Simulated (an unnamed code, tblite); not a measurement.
# Fe tetrafluorophthalocyanine (C32H12F4FeN8): which spin state is lowest, part 3 of 4

Aim: set other spin states of Fe tetrafluorophthalocyanine (C32H12F4FeN8) against its triplet, on many levels of theory.

unnamed code, Gaussian basis; as each input shows.

## (13) Relaxing the quintet

The input, in.yaml:

```yaml
crystal:
  periodic: [false, false, false]
  atoms:
    - {symbol: F, position_ang: [-7.706425, -1.341857, 0.002217]}
    - {symbol: C, position_ang: [-6.530293, -0.691043, 0.002462]}
    - {symbol: C, position_ang: [-6.554378, 0.722730, 0.001411]}
    - {symbol: C, position_ang: [-5.355327, 1.442704, 0.001833]}
    - {symbol: C, position_ang: [-4.154566, 0.714643, 0.003202]}
    - {symbol: C, position_ang: [-4.154172, -0.698259, 0.003816]}
    - {symbol: C, position_ang: [-5.345735, -1.434991, 0.003521]}
    - {symbol: C, position_ang: [-2.756606, -1.112187, 0.003810]}
    - {symbol: N, position_ang: [-2.390179, -2.383517, 0.003408]}
    - {symbol: C, position_ang: [-1.120954, -2.755455, 0.002159]}
    - {symbol: N, position_ang: [-0.000696, -1.933999, 0.001480]}
    - {symbol: C, position_ang: [1.116897, -2.759597, 0.000068]}
    - {symbol: N, position_ang: [2.388723, -2.395992, -0.000375]}
    - {symbol: C, position_ang: [2.758387, -1.124659, -0.000157]}
    - {symbol: N, position_ang: [1.933078, -0.005453, 0.000020]}
    - {symbol: C, position_ang: [2.754668, 1.113086, 0.000619]}
    - {symbol: N, position_ang: [2.387707, 2.384129, 0.001261]}
    - {symbol: C, position_ang: [1.118596, 2.756199, 0.001650]}
    - {symbol: N, position_ang: [-0.001647, 1.934719, 0.001971]}
    - {symbol: C, position_ang: [-1.119337, 2.760351, 0.002171]}
    - {symbol: N, position_ang: [-2.391084, 2.396782, 0.002205]}
    - {symbol: C, position_ang: [-2.761089, 1.125614, 0.002736]}
    - {symbol: N, position_ang: [-1.935410, 0.006410, 0.003394]}
    - {symbol: C, position_ang: [-0.704743, 4.156595, 0.002011]}
    - {symbol: C, position_ang: [-1.443465, 5.347955, 0.001191]}
    - {symbol: C, position_ang: [-0.701142, 6.532602, 0.000114]}
    - {symbol: F, position_ang: [-1.350865, 7.710224, -0.001088]}
    - {symbol: C, position_ang: [0.712231, 6.553168, -0.000595]}
    - {symbol: C, position_ang: [1.433762, 5.353738, 0.000029]}
    - {symbol: C, position_ang: [0.707341, 4.153158, 0.001464]}
    - {symbol: C, position_ang: [4.152186, 0.698882, 0.000456]}
    - {symbol: C, position_ang: [5.344369, 1.434706, 0.001367]}
    - {symbol: C, position_ang: [6.528491, 0.689980, 0.002137]}
    - {symbol: F, position_ang: [7.705048, 1.340103, 0.003312]}
    - {symbol: C, position_ang: [6.551871, -0.723799, 0.001754]}
    - {symbol: C, position_ang: [5.352199, -1.442922, 0.000367]}
    - {symbol: C, position_ang: [4.151977, -0.714105, -0.000100]}
    - {symbol: C, position_ang: [0.702334, -4.155768, -0.001059]}
    - {symbol: C, position_ang: [1.441068, -5.347171, -0.003961]}
    - {symbol: C, position_ang: [0.698632, -6.531796, -0.004607]}
    - {symbol: F, position_ang: [1.348343, -7.709488, -0.007477]}
    - {symbol: C, position_ang: [-0.714705, -6.552338, -0.002844]}
    - {symbol: C, position_ang: [-1.436299, -5.352901, -0.000146]}
    - {symbol: C, position_ang: [-0.709689, -4.152381, 0.000962]}
    - {symbol: H, position_ang: [-7.530946, 1.227677, 0.000626]}
    - {symbol: H, position_ang: [-5.343913, 2.542076, 0.000813]}
    - {symbol: H, position_ang: [-5.356960, -2.533241, 0.004410]}
    - {symbol: H, position_ang: [-2.541823, 5.357073, 0.001912]}
    - {symbol: H, position_ang: [1.218304, 7.529342, -0.001219]}
    - {symbol: H, position_ang: [2.533123, 5.343741, -0.001087]}
    - {symbol: H, position_ang: [5.356457, 2.532998, 0.001879]}
    - {symbol: H, position_ang: [7.528041, -1.229494, 0.002497]}
    - {symbol: H, position_ang: [5.339693, -2.542252, 0.000143]}
    - {symbol: H, position_ang: [2.539393, -5.356738, -0.005266]}
    - {symbol: H, position_ang: [-1.220538, -7.528655, -0.004141]}
    - {symbol: H, position_ang: [-2.535611, -5.342763, 0.000656]}
    - {symbol: Fe, position_ang: [-0.001121, 0.000542, 0.001807]}
basis:
  gaussian: {orbitals: def2-SVP, fitting: {mean_field: def2-universal-jkfit}}
magnetization: {spin_polarized: true, initial_magnetization: 4}
hamiltonian: {xc: pbe, dispersion: d4}
scf: {lower_state_search: "off"}
output: {orbitals: {seedname: orbitals}}
relax: {f_tol: 0.03, max_steps: 70}
```

Launch:

```
$ dft run in.yaml --threads 4 --pin off --events-out ev --progress --plain --max-ram 66560MiB --backend cuda --devices 0, --max-vram 37GiB
```

Output:

```text
Functional definition: PBE
  name "PBE"
  cite "Perdew, Burke & Ernzerhof, Phys. Rev. Lett. 77, 3865 (1996) doi:10.1103/PhysRevLett.77.3865"
  parent pbe
  parameter kappa = 0.804
  parameter beta = 0.06672455060314922
  exchange = pbe_x(kappa = kappa, mu = beta*pi^2/3)
  correlation = pbe_c(beta = beta)
these checks for a lower state are left out or cut short: stability, starts, cluster_reference, orbital_swaps, neighbouring_geometries, increment
3804 factors; integrals over basis functions are off by at most 2.1e-1 eV
mean field evaluation 1: about -90392.3746 eV, gradient 1.0e2 eV
mean field evaluation 2: about -90049.3752 eV, gradient 2.8e2 eV
mean field evaluation 4: about -90300.2326 eV, gradient 1.8e2 eV
mean field evaluation 8: about -90442.6562 eV, gradient 1.3e-1 eV
mean field evaluation 16: about -90442.7309 eV, gradient 2.0e-1 eV
mean field -90442.73788655 eV, -3323.7093130411 hartree, gradient 1.7e-6 eV, S^2 6.026428; 0 other end points of the search recorded, 0 dependent functions left out
the calculation of the forces begins
reference -90442.73797495 eV, -3323.7093162899 hartree; 163, 159 occupied and 544, 548 virtual orbitals, 3804 factors
relax step   1: F+E_penalty+E_count = -90445.80109607 eV  Δ(F+E_penalty+E_count) = +0.000e0 eV  max|allowed force component| = 6.024e-1 eV/Å  Δτ_max = 0.0000 Å  (126 SCF iters, accepted)
these checks for a lower state are left out or cut short: stability, starts, cluster_reference, orbital_swaps, neighbouring_geometries, increment
3804 factors; integrals over basis functions are off by at most 2.1e-1 eV
mean field evaluation 32: about -90442.7715 eV, gradient 3.9e-4 eV
mean field -90442.77153655 eV, -3323.7105496559 hartree, gradient 2.0e-6 eV, S^2 6.026737; 0 other end points of the search recorded, 0 dependent functions left out
the calculation of the forces begins
reference -90442.77162496 eV, -3323.7105529048 hartree; 163, 159 occupied and 544, 548 virtual orbitals, 3804 factors
relax step   2: F+E_penalty+E_count = -90445.83329981 eV  Δ(F+E_penalty+E_count) = -3.220e-2 eV  max|allowed force component| = 3.309e-1 eV/Å  Δτ_max = 0.0129 Å  (56 SCF iters, accepted)
these checks for a lower state are left out or cut short: stability, starts, cluster_reference, orbital_swaps, neighbouring_geometries, increment
3804 factors; integrals over basis functions are off by at most 2.1e-1 eV
mean field -90442.78620440 eV, -3323.7110886896 hartree, gradient 2.8e-6 eV, S^2 6.026861; 0 other end points of the search recorded, 0 dependent functions left out
the calculation of the forces begins
reference -90442.78629284 eV, -3323.7110919394 hartree; 163, 159 occupied and 544, 548 virtual orbitals, 3804 factors
relax step   3: F+E_penalty+E_count = -90445.84743679 eV  Δ(F+E_penalty+E_count) = -1.414e-2 eV  max|allowed force component| = 8.531e-2 eV/Å  Δτ_max = 0.0283 Å  (56 SCF iters, accepted)
[... from here on, the SCF cycles and remarks between the steps are left out ...]
relax step   4: F+E_penalty+E_count = -90445.84861374 eV  Δ(F+E_penalty+E_count) = -1.177e-3 eV  max|allowed force component| = 5.137e-2 eV/Å  Δτ_max = 0.0141 Å  (57 SCF iters, accepted)
relax step   5: F+E_penalty+E_count = -90445.84935059 eV  Δ(F+E_penalty+E_count) = -7.368e-4 eV  max|allowed force component| = 3.427e-2 eV/Å  Δτ_max = 0.0084 Å  (42 SCF iters, accepted)
relax step   6: F+E_penalty+E_count = -90445.85038763 eV  Δ(F+E_penalty+E_count) = -1.037e-3 eV  max|allowed force component| = 5.602e-2 eV/Å  Δτ_max = 0.0207 Å  (57 SCF iters, accepted)
relax step   7: F+E_penalty+E_count = -90445.85224508 eV  Δ(F+E_penalty+E_count) = -1.857e-3 eV  max|allowed force component| = 2.467e-1 eV/Å  Δτ_max = 0.1228 Å  (72 SCF iters, accepted)
relax step   8: F+E_penalty+E_count = -90445.85605202 eV  Δ(F+E_penalty+E_count) = -3.807e-3 eV  max|allowed force component| = 1.388e-1 eV/Å  Δτ_max = 0.0305 Å  (57 SCF iters, accepted)
relax step   9: F+E_penalty+E_count = -90445.86262133 eV  Δ(F+E_penalty+E_count) = -6.569e-3 eV  max|allowed force component| = 1.396e-1 eV/Å  Δτ_max = 0.0681 Å  (59 SCF iters, accepted)
relax step  10: F+E_penalty+E_count = -90445.87000571 eV  Δ(F+E_penalty+E_count) = -7.384e-3 eV  max|allowed force component| = 2.293e-1 eV/Å  Δτ_max = 0.1953 Å  (72 SCF iters, accepted)
relax step  11: F+E_penalty+E_count = -90445.87437531 eV  Δ(F+E_penalty+E_count) = -4.370e-3 eV  max|allowed force component| = 7.497e-2 eV/Å  Δτ_max = 0.0161 Å  (56 SCF iters, accepted)
relax step  12: F+E_penalty+E_count = -90445.87802972 eV  Δ(F+E_penalty+E_count) = -3.654e-3 eV  max|allowed force component| = 4.390e-2 eV/Å  Δτ_max = 0.0682 Å  (52 SCF iters, accepted)
relax step  13: F+E_penalty+E_count = -90445.88279768 eV  Δ(F+E_penalty+E_count) = -4.768e-3 eV  max|allowed force component| = 1.079e-1 eV/Å  Δτ_max = 0.1975 Å  (59 SCF iters, accepted)
relax step  14: F+E_penalty+E_count = -90445.88496696 eV  Δ(F+E_penalty+E_count) = -2.169e-3 eV  max|allowed force component| = 9.470e-2 eV/Å  Δτ_max = 0.0963 Å  (54 SCF iters, accepted)
relax step  15: F+E_penalty+E_count = -90445.88654707 eV  Δ(F+E_penalty+E_count) = -1.580e-3 eV  max|allowed force component| = 7.488e-2 eV/Å  Δτ_max = 0.0681 Å  (55 SCF iters, accepted)
relax step  16: F+E_penalty+E_count = -90445.88762578 eV  Δ(F+E_penalty+E_count) = -1.079e-3 eV  max|allowed force component| = 4.107e-2 eV/Å  Δτ_max = 0.0441 Å  (49 SCF iters, accepted)
relax step  17: F+E_penalty+E_count = -90445.88807537 eV  Δ(F+E_penalty+E_count) = -4.496e-4 eV  max|allowed force component| = 3.470e-2 eV/Å  Δτ_max = 0.0448 Å  (57 SCF iters, accepted)
these checks for a lower state are left out or cut short: stability, starts, cluster_reference, orbital_swaps, neighbouring_geometries, increment
3804 factors; integrals over basis functions are off by at most 2.1e-1 eV
mean field -90442.82507839 eV, -3323.7125172821 hartree, gradient 2.8e-6 eV, S^2 6.023683; 0 other end points of the search recorded, 0 dependent functions left out
the calculation of the forces begins
reference -90442.82516835 eV, -3323.7125205883 hartree; 163, 159 occupied and 544, 548 virtual orbitals, 3804 factors
relax step  18: F+E_penalty+E_count = -90445.88823065 eV  Δ(F+E_penalty+E_count) = -1.553e-4 eV  max|allowed force component| = 1.923e-2 eV/Å  Δτ_max = 0.0199 Å  (50 SCF iters, accepted)
Total energy: -90445.88832061 eV, -3323.8250893576 hartree
Atom 0 at    -7.651135    -1.347050    -0.848501 Å, force    -0.001806     0.000376     0.001082 eV/Å
Atom 1 at    -6.491179    -0.694367    -0.668162 Å, force    -0.002560    -0.002124    -0.004004 eV/Å
Atom 2 at    -6.514798     0.716649    -0.658152 Å, force    -0.001375    -0.003113    -0.002109 eV/Å
Atom 3 at    -5.326997     1.437002    -0.474667 Å, force     0.001571     0.004121     0.001066 eV/Å
Atom 4 at    -4.140487     0.708901    -0.310202 Å, force    -0.001369     0.002166    -0.002853 eV/Å
Atom 5 at    -4.141014    -0.699953    -0.323280 Å, force     0.000554     0.000442     0.002120 eV/Å
Atom 6 at    -5.315389    -1.438162    -0.499768 Å, force    -0.001986    -0.003057     0.004655 eV/Å
Atom 7 at    -2.755973    -1.123559    -0.107804 Å, force     0.019189     0.006342    -0.001527 eV/Å
Atom 8 at    -2.405196    -2.383756    -0.044028 Å, force    -0.008019    -0.014469     0.001767 eV/Å
Atom 9 at    -1.123076    -2.753517     0.069190 Å, force    -0.001697     0.018234    -0.003779 eV/Å
Atom 10 at    -0.004688    -1.936496    -0.053283 Å, force    -0.002608    -0.001655     0.000497 eV/Å
Atom 11 at     1.118746    -2.752587     0.090321 Å, force     0.011145     0.000416    -0.000375 eV/Å
Atom 12 at     2.399108    -2.383464    -0.011156 Å, force    -0.008696     0.005011     0.000734 eV/Å
Atom 13 at     2.757165    -1.126859    -0.092925 Å, force    -0.001040    -0.005208     0.003428 eV/Å
Atom 14 at     1.937511     0.002152     0.028173 Å, force     0.004214     0.003199    -0.000693 eV/Å
Atom 15 at     2.753543     1.123969    -0.108523 Å, force    -0.019226    -0.006701    -0.001018 eV/Å
Atom 16 at     2.402786     2.384130    -0.044038 Å, force     0.008049     0.014711     0.001633 eV/Å
Atom 17 at     1.120705     2.753836     0.069873 Å, force     0.001723    -0.018464    -0.003311 eV/Å
Atom 18 at     0.002268     1.936871    -0.052493 Å, force     0.002452     0.001778     0.000394 eV/Å
Atom 19 at    -1.121111     2.752903     0.091949 Å, force    -0.010955    -0.000411    -0.000577 eV/Å
Atom 20 at    -2.401500     2.383819    -0.009236 Å, force     0.008413    -0.004797     0.000983 eV/Å
Atom 21 at    -2.759610     1.127257    -0.091329 Å, force     0.001244     0.005045     0.002184 eV/Å
Atom 22 at    -1.939910    -0.001797     0.029137 Å, force    -0.004509    -0.003335    -0.000264 eV/Å
Atom 23 at    -0.708215     4.114661     0.324336 Å, force     0.000361     0.002057    -0.001962 eV/Å
Atom 24 at    -1.440715     5.299360     0.513765 Å, force    -0.002174    -0.003225     0.002261 eV/Å
Atom 25 at    -0.694479     6.464405     0.694501 Å, force     0.003739     0.000479    -0.005719 eV/Å
Atom 26 at    -1.338138     7.629281     0.886481 Å, force    -0.005391     0.011089     0.004105 eV/Å
Atom 27 at     0.723481     6.487093     0.684146 Å, force    -0.000278     0.002313     0.000251 eV/Å
Atom 28 at     1.440508     5.305767     0.486258 Å, force     0.003319    -0.000978     0.003503 eV/Å
Atom 29 at     0.712401     4.114580     0.309014 Å, force    -0.000749    -0.001514    -0.000557 eV/Å
Atom 30 at     4.138545     0.700428    -0.324400 Å, force    -0.000509    -0.000239     0.002624 eV/Å
Atom 31 at     5.312916     1.438688    -0.500699 Å, force     0.001878     0.003333     0.004572 eV/Å
Atom 32 at     6.488682     0.694953    -0.669498 Å, force     0.002459     0.001713    -0.005681 eV/Å
Atom 33 at     7.648594     1.347674    -0.849976 Å, force     0.001803    -0.000272     0.001589 eV/Å
Atom 34 at     6.512267    -0.716074    -0.660150 Å, force     0.001837     0.002934     0.000023 eV/Å
Atom 35 at     5.324519    -1.436473    -0.476488 Å, force    -0.001939    -0.004257    -0.001898 eV/Å
Atom 36 at     4.138017    -0.708426    -0.311770 Å, force     0.001443    -0.001982    -0.002694 eV/Å
Atom 37 at     0.705952    -4.114456     0.322249 Å, force    -0.000246    -0.001958    -0.002268 eV/Å
Atom 38 at     1.438556    -5.299228     0.510819 Å, force     0.002295     0.002984     0.001630 eV/Å
Atom 39 at     0.692418    -6.464395     0.691128 Å, force    -0.003352    -0.001638    -0.005167 eV/Å
Atom 40 at     1.336182    -7.629389     0.882301 Å, force     0.004722    -0.009780     0.003752 eV/Å
Atom 41 at    -0.725545    -6.487114     0.681233 Å, force     0.000373    -0.002309     0.001122 eV/Å
Atom 42 at    -1.442675    -5.305690     0.484326 Å, force    -0.003383     0.000919     0.002803 eV/Å
Atom 43 at    -0.714667    -4.114393     0.307424 Å, force     0.000813     0.001633     0.000100 eV/Å
Atom 44 at    -7.480477     1.223184    -0.797481 Å, force    -0.004064     0.001917     0.000132 eV/Å
Atom 45 at    -5.316893     2.536269    -0.458237 Å, force    -0.000686    -0.000520     0.000237 eV/Å
Atom 46 at    -5.324106    -2.536581    -0.506209 Å, force     0.000748     0.000434    -0.001343 eV/Å
Atom 47 at    -2.538925     5.316018     0.520621 Å, force     0.000005     0.000737    -0.000150 eV/Å
Atom 48 at     1.229088     7.451833     0.832599 Å, force     0.000648     0.003821     0.001124 eV/Å
Atom 49 at     2.539776     5.297183     0.466872 Å, force     0.000264    -0.001334    -0.002014 eV/Å
Atom 50 at     5.321617     2.537110    -0.506790 Å, force    -0.000665    -0.000467    -0.001252 eV/Å
Atom 51 at     7.477925    -1.222582    -0.799822 Å, force     0.003689    -0.001693    -0.000038 eV/Å
Atom 52 at     5.314309    -2.535749    -0.460732 Å, force     0.001050     0.000498     0.001053 eV/Å
Atom 53 at     2.536768    -5.315881     0.517209 Å, force     0.000005    -0.000619     0.000040 eV/Å
Atom 54 at    -1.231079    -7.451920     0.829481 Å, force    -0.000666    -0.003961     0.000771 eV/Å
Atom 55 at    -2.541949    -5.297144     0.465297 Å, force    -0.000295     0.001401    -0.001795 eV/Å
Atom 56 at    -0.001224     0.000188    -0.027705 Å, force     0.000240    -0.000021     0.000812 eV/Å
Dipole moment:    -0.000068     0.000088    -0.040023 e Å
Checks for a lower state left out: stability, starts, cluster_reference, orbital_swaps, neighbouring_geometries, increment
```

Wall time 2.7 min (1 × H100 (card shared with other runs) with 4 threads of AMD EPYC 7R13, shared host); peak host memory 1.2 GiB.

Relaxation path:

```tsv
step	energy from step 1 (eV)	largest force component (eV/Å)
1	0.0000	0.6024
2	-0.0322	0.3309
3	-0.0463	0.0853
4	-0.0475	0.0514
5	-0.0483	0.0343
6	-0.0493	0.0560
7	-0.0511	0.2467
8	-0.0550	0.1388
9	-0.0615	0.1396
10	-0.0689	0.2293
11	-0.0733	0.0750
12	-0.0769	0.0439
13	-0.0817	0.1079
14	-0.0839	0.0947
15	-0.0855	0.0749
16	-0.0865	0.0411
17	-0.0870	0.0347
18	-0.0871	0.0192
```

Distances of close pairs at the start and the end, largest changes first:

```tsv
bond	before (Å)	after (Å)	change (Å)
N17–C18	1.323	1.339	+0.017
N9–C10	1.323	1.339	+0.017
C18–C30	1.456	1.441	-0.016
C10–C44	1.456	1.441	-0.016
N13–C14	1.324	1.309	-0.015
N21–C22	1.324	1.309	-0.015
C20–C24	1.456	1.442	-0.015
C12–C38	1.456	1.442	-0.015
```

## (14) Quintet, GFN1-xTB

Tight binding, by tblite at 300 K electronic temperature and without a spin-polarisation term:

```python
tblite.interface.Calculator('GFN1-xTB', numbers, positions, charge=0, uhf=4).singlepoint()
```

Energy -3353.0483 eV.

## (15) Quintet, GFN2-xTB

Tight binding, by tblite at 300 K electronic temperature and without a spin-polarisation term:

```python
tblite.interface.Calculator('GFN2-xTB', numbers, positions, charge=0, uhf=4).singlepoint()
```

Energy -3271.9234 eV.

## (16) Quintet, PBE0-D4/def2-SVP

The input, in.yaml:

```yaml
crystal:
  periodic: [false, false, false]
  atoms:
    - {symbol: F, position_ang: [-7.651135, -1.347050, -0.848501]}
    - {symbol: C, position_ang: [-6.491179, -0.694367, -0.668162]}
    - {symbol: C, position_ang: [-6.514798, 0.716649, -0.658152]}
    - {symbol: C, position_ang: [-5.326997, 1.437002, -0.474667]}
    - {symbol: C, position_ang: [-4.140487, 0.708901, -0.310202]}
    - {symbol: C, position_ang: [-4.141014, -0.699953, -0.323280]}
    - {symbol: C, position_ang: [-5.315389, -1.438162, -0.499768]}
    - {symbol: C, position_ang: [-2.755973, -1.123559, -0.107804]}
    - {symbol: N, position_ang: [-2.405196, -2.383756, -0.044028]}
    - {symbol: C, position_ang: [-1.123076, -2.753517, 0.069190]}
    - {symbol: N, position_ang: [-0.004688, -1.936496, -0.053283]}
    - {symbol: C, position_ang: [1.118746, -2.752587, 0.090321]}
    - {symbol: N, position_ang: [2.399108, -2.383464, -0.011156]}
    - {symbol: C, position_ang: [2.757165, -1.126859, -0.092925]}
    - {symbol: N, position_ang: [1.937511, 0.002152, 0.028173]}
    - {symbol: C, position_ang: [2.753543, 1.123969, -0.108523]}
    - {symbol: N, position_ang: [2.402786, 2.384130, -0.044038]}
    - {symbol: C, position_ang: [1.120705, 2.753836, 0.069873]}
    - {symbol: N, position_ang: [0.002268, 1.936871, -0.052493]}
    - {symbol: C, position_ang: [-1.121111, 2.752903, 0.091949]}
    - {symbol: N, position_ang: [-2.401500, 2.383819, -0.009236]}
    - {symbol: C, position_ang: [-2.759610, 1.127257, -0.091329]}
    - {symbol: N, position_ang: [-1.939910, -0.001797, 0.029137]}
    - {symbol: C, position_ang: [-0.708215, 4.114661, 0.324336]}
    - {symbol: C, position_ang: [-1.440715, 5.299360, 0.513765]}
    - {symbol: C, position_ang: [-0.694479, 6.464405, 0.694501]}
    - {symbol: F, position_ang: [-1.338138, 7.629281, 0.886481]}
    - {symbol: C, position_ang: [0.723481, 6.487093, 0.684146]}
    - {symbol: C, position_ang: [1.440508, 5.305767, 0.486258]}
    - {symbol: C, position_ang: [0.712401, 4.114580, 0.309014]}
    - {symbol: C, position_ang: [4.138545, 0.700428, -0.324400]}
    - {symbol: C, position_ang: [5.312916, 1.438688, -0.500699]}
    - {symbol: C, position_ang: [6.488682, 0.694953, -0.669498]}
    - {symbol: F, position_ang: [7.648594, 1.347674, -0.849976]}
    - {symbol: C, position_ang: [6.512267, -0.716074, -0.660150]}
    - {symbol: C, position_ang: [5.324519, -1.436473, -0.476488]}
    - {symbol: C, position_ang: [4.138017, -0.708426, -0.311770]}
    - {symbol: C, position_ang: [0.705952, -4.114456, 0.322249]}
    - {symbol: C, position_ang: [1.438556, -5.299228, 0.510819]}
    - {symbol: C, position_ang: [0.692418, -6.464395, 0.691128]}
    - {symbol: F, position_ang: [1.336182, -7.629389, 0.882301]}
    - {symbol: C, position_ang: [-0.725545, -6.487114, 0.681233]}
    - {symbol: C, position_ang: [-1.442675, -5.305690, 0.484326]}
    - {symbol: C, position_ang: [-0.714667, -4.114393, 0.307424]}
    - {symbol: H, position_ang: [-7.480477, 1.223184, -0.797481]}
    - {symbol: H, position_ang: [-5.316893, 2.536269, -0.458237]}
    - {symbol: H, position_ang: [-5.324106, -2.536581, -0.506209]}
    - {symbol: H, position_ang: [-2.538925, 5.316018, 0.520621]}
    - {symbol: H, position_ang: [1.229088, 7.451833, 0.832599]}
    - {symbol: H, position_ang: [2.539776, 5.297183, 0.466872]}
    - {symbol: H, position_ang: [5.321617, 2.537110, -0.506790]}
    - {symbol: H, position_ang: [7.477925, -1.222582, -0.799822]}
    - {symbol: H, position_ang: [5.314309, -2.535749, -0.460732]}
    - {symbol: H, position_ang: [2.536768, -5.315881, 0.517209]}
    - {symbol: H, position_ang: [-1.231079, -7.451920, 0.829481]}
    - {symbol: H, position_ang: [-2.541949, -5.297144, 0.465297]}
    - {symbol: Fe, position_ang: [-0.001224, 0.000188, -0.027705]}
basis:
  gaussian: {orbitals: def2-SVP, fitting: {mean_field: def2-universal-jkfit}, initial_orbitals: start.molden}
magnetization: {spin_polarized: true, initial_magnetization: 4}
hamiltonian: {xc: pbe0, dispersion: d4}
scf: {omitted_lower_state_checks: [starts]}
output: {orbitals: {seedname: orbitals}}
```

The command is unchanged.

Output (excerpt; [...] marks lines left out):

```text
Functional definition: PBE0
  name "PBE0"
  cite "Adamo & Barone, J. Chem. Phys. 110, 6158 (1999) doi:10.1063/1.478522"
  cite "Perdew, Burke & Ernzerhof, Phys. Rev. Lett. 77, 3865 (1996) doi:10.1103/PhysRevLett.77.3865"
  parent pbe
[...]
3804 factors; integrals over basis functions are off by at most 2.1e-1 eV
[...]
mean field -90443.85914171 eV, -3323.7505184084 hartree, gradient 5.8e-6 eV, S^2 6.048339; 0 other end points of the search recorded, 0 dependent functions left out
reference -90443.85921213 eV, -3323.7505209963 hartree; 163, 159 occupied and 544, 548 virtual orbitals, 3804 factors
Total energy: -90446.51905105 eV, -3323.8482682735 hartree
Checks for a lower state left out: starts
```

Wall time 23 s (1 × H100 (card shared with other runs) with 4 threads of AMD EPYC 7R13, shared host); peak host memory 1.4 GiB.

HOMO -4.52 eV, LUMO -4.30 eV (over both spins); ⟨S²⟩ 6.048 (pure: 6.00).

[end of part 3 of 4]
